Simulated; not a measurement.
**AlBH5NO: a few dozen steps of dynamics**

Aim: follow AlBH5NO for 30 steps with a Langevin thermostat (700 K) and see how far bonds stretch and how energy moves between motion and potential.

Program: an electronic-structure code, Gaussian basis. Level of theory: revPBE/def2-SVP with D3(BJ) with three-body dispersion. These are calculated values, not measurements.

**1. Structure used throughout**

The geometry comes from an earlier relaxation with PBE0-D4 in a triple-zeta def2 set; it is a stationary point, not always the lowest conformer.

SMILES `B[O][AlH][NH2]`, 9 atoms, charge 0, spin multiplicity 1.

Atoms are counted from 1 here; the program's logs count them from 0.

Bond lengths: B1–O2 1.331 Å, B1–H5 1.206 Å, B1–H6 1.206 Å, O2–Al3 1.686 Å, Al3–N4 1.758 Å, Al3–H7 1.570 Å, N4–H8 1.007 Å, N4–H9 1.007 Å. Angles: O2–B1–H5 119.7°, O2–B1–H6 119.7°, H5–B1–H6 120.6°, B1–O2–Al3 179.3°, O2–Al3–N4 118.1°, O2–Al3–H7 119.7°, N4–Al3–H7 122.2°, Al3–N4–H8 125.5°, Al3–N4–H9 124.0°, H8–N4–H9 110.5°.

**2. Dynamics**

Contents of in.yaml:

```yaml
crystal:
  periodic: [false, false, false]
  atoms:
    - {symbol: B, position_ang: [-1.965254, 0.694372, 0.564683]}
    - {symbol: O, position_ang: [-0.698374, 0.292745, 0.495386]}
    - {symbol: Al, position_ang: [0.906805, -0.220068, 0.427122]}
    - {symbol: N, position_ang: [1.570040, -0.660516, -1.140749]}
    - {symbol: H, position_ang: [-2.227901, 1.865724, 0.451985]}
    - {symbol: H, position_ang: [-2.840762, -0.116433, 0.737597]}
    - {symbol: H, position_ang: [1.757401, -0.290211, 1.745436]}
    - {symbol: H, position_ang: [1.071665, -0.635209, -2.015170]}
    - {symbol: H, position_ang: [2.515081, -0.976803, -1.283490]}
basis:
  gaussian: {orbitals: def2-SVP}
hamiltonian: {xc: {name: revPBE}, dispersion: d3bjatm}
md: {timestep: 0.5 fs, n_steps: 30, ensemble: nvt_langevin, temperature: 700, initial_velocities: maxwell_boltzmann, friction: 0.01, seed: 295}
```

On the command line:

```
dft run in.yaml --threads 2 --pin off --events-out ev --progress --plain --max-ram 4352MiB
```

What it wrote, cut to the lines that bear on the results:

```text
Functional definition: revPBE
  name "revPBE"
  cite "Zhang & Yang, Phys. Rev. Lett. 80, 890 (1998) doi:10.1103/PhysRevLett.80.890"
  cite "Perdew, Burke & Ernzerhof, Phys. Rev. Lett. 77, 3865 (1996) doi:10.1103/PhysRevLett.77.3865"
[...]
952 factors; their error is unknown
[...]
mean field -10886.44599790 eV, -400.0695113245 hartree, gradient 5.3e-5 eV, S^2 0.000000; 0 other end points of the search recorded, 0 dependent functions left out
[...]
reference -10886.44605029 eV, -400.0695132500 hartree; 19, 19 occupied and 66, 66 virtual orbitals, 952 factors
md step     0: t =     0.00 fs  T =   622.2 K  F+E_penalty+E_count = -10886.76164528 eV  E_kin = 0.723856 eV  (25 SCF iters)
[...]
md step     7: t =     3.50 fs  T =   523.9 K  F+E_penalty+E_count = -10886.51953604 eV  E_kin = 0.609435 eV  (27 SCF iters, 3 dispersion substeps)
[...]
md step    14: t =     7.00 fs  T =   421.2 K  F+E_penalty+E_count = -10886.42106742 eV  E_kin = 0.490035 eV  (28 SCF iters, 3 dispersion substeps)
[...]
md step    21: t =    10.50 fs  T =   428.1 K  F+E_penalty+E_count = -10886.43318727 eV  E_kin = 0.498011 eV  (28 SCF iters, 3 dispersion substeps)
[...]
md step    28: t =    14.00 fs  T =   333.2 K  F+E_penalty+E_count = -10886.33839056 eV  E_kin = 0.387683 eV  (29 SCF iters, 3 dispersion substeps)
[...]
md step    29: t =    14.50 fs  T =   298.6 K  F+E_penalty+E_count = -10886.31393608 eV  E_kin = 0.347366 eV  (29 SCF iters, 3 dispersion substeps)
[...]
md step    30: t =    15.00 fs  T =   305.4 K  F+E_penalty+E_count = -10886.29263292 eV  E_kin = 0.355239 eV  (28 SCF iters, 3 dispersion substeps)
Total energy: -10886.29268577 eV, -400.0638772079 hartree
Atom 0 at    -1.997102     0.747365     0.552341 Å, force     0.992714    -0.324418     0.062687 eV/Å
Atom 1 at    -0.713889     0.288447     0.422975 Å, force    -1.450755     0.267804     0.412254 eV/Å
Atom 2 at     0.919082    -0.229000     0.485061 Å, force    -0.735222     0.188027    -2.072974 eV/Å
Atom 3 at     1.597127    -0.731225    -1.110977 Å, force     1.825092     0.326618     1.427380 eV/Å
Atom 4 at    -2.179062     1.961862     0.515924 Å, force    -0.111448    -0.080744    -0.071930 eV/Å
Atom 5 at    -2.902444    -0.059962     0.735158 Å, force    -0.045535     0.076332    -0.048278 eV/Å
Atom 6 at     1.800524     0.347148     1.571772 Å, force     0.738938    -0.011521     0.927079 eV/Å
Atom 7 at     1.351179    -0.838764    -2.111596 Å, force     0.380286     0.019036     0.789746 eV/Å
Atom 8 at     2.650522    -0.633221    -0.872438 Å, force    -1.594071    -0.461134    -1.425963 eV/Å
Dipole moment:     0.456943    -0.269906    -0.117710 e Å
```

Run time: 38 s. Hardware: 2 threads of Arm Neoverse V1, shared host.

**3. Frames and traces**

One row in 2; energies are counted from the first frame:

```csv
time (fs),T (K),potential (meV),Al3–H7 (Å)
0.0,622,0.0,1.570
1.0,587,46.6,1.619
2.0,568,129.2,1.664
3.0,557,196.2,1.702
4.0,436,289.5,1.727
5.0,395,366.5,1.735
6.0,388,389.6,1.728
7.0,421,340.6,1.704
8.0,457,280.9,1.672
9.0,467,250.5,1.630
10.0,467,288.9,1.587
11.0,381,361.5,1.549
12.0,343,384.7,1.520
13.0,356,389.8,1.502
14.0,333,423.3,1.502
15.0,305,469.0,1.513
```

Positions (Å) and forces (eV/Å) at 15.0 fs:

```xyz
9

B    -1.997    0.747    0.552    0.993   -0.324    0.063
O    -0.714    0.288    0.423   -1.451    0.268    0.412
Al    0.919   -0.229    0.485   -0.735    0.188   -2.073
N     1.597   -0.731   -1.111    1.825    0.327    1.427
H    -2.179    1.962    0.516   -0.111   -0.081   -0.072
H    -2.902   -0.060    0.735   -0.046    0.076   -0.048
H     1.801    0.347    1.572    0.739   -0.012    0.927
H     1.351   -0.839   -2.112    0.380    0.019    0.790
H     2.651   -0.633   -0.872   -1.594   -0.461   -1.426
```

**4. What came out**

| quantity | value |
| --- | --- |
| length | 30 steps of 0.5 fs |
| temperature, first and last frame | 622, 305 K |
| temperature, second half | mean 395 K, from 299 to 496 K |
| swing of the potential | 469 meV |
| range of Al3–H7 | 1.500 to 1.735 Å |

What this shows: From 622 K at the start the temperature swings between 299 and 622 K: with 9 atoms it has no steady value yet; starting near a minimum, about half of the kinetic energy flows into the potential. The first value differs from the one set because the log counts other degrees of freedom than the draw of velocities did. Al3–H7 swings most, by 0.24 Å; no bond breaks. A run of 15 fs gives no averages.
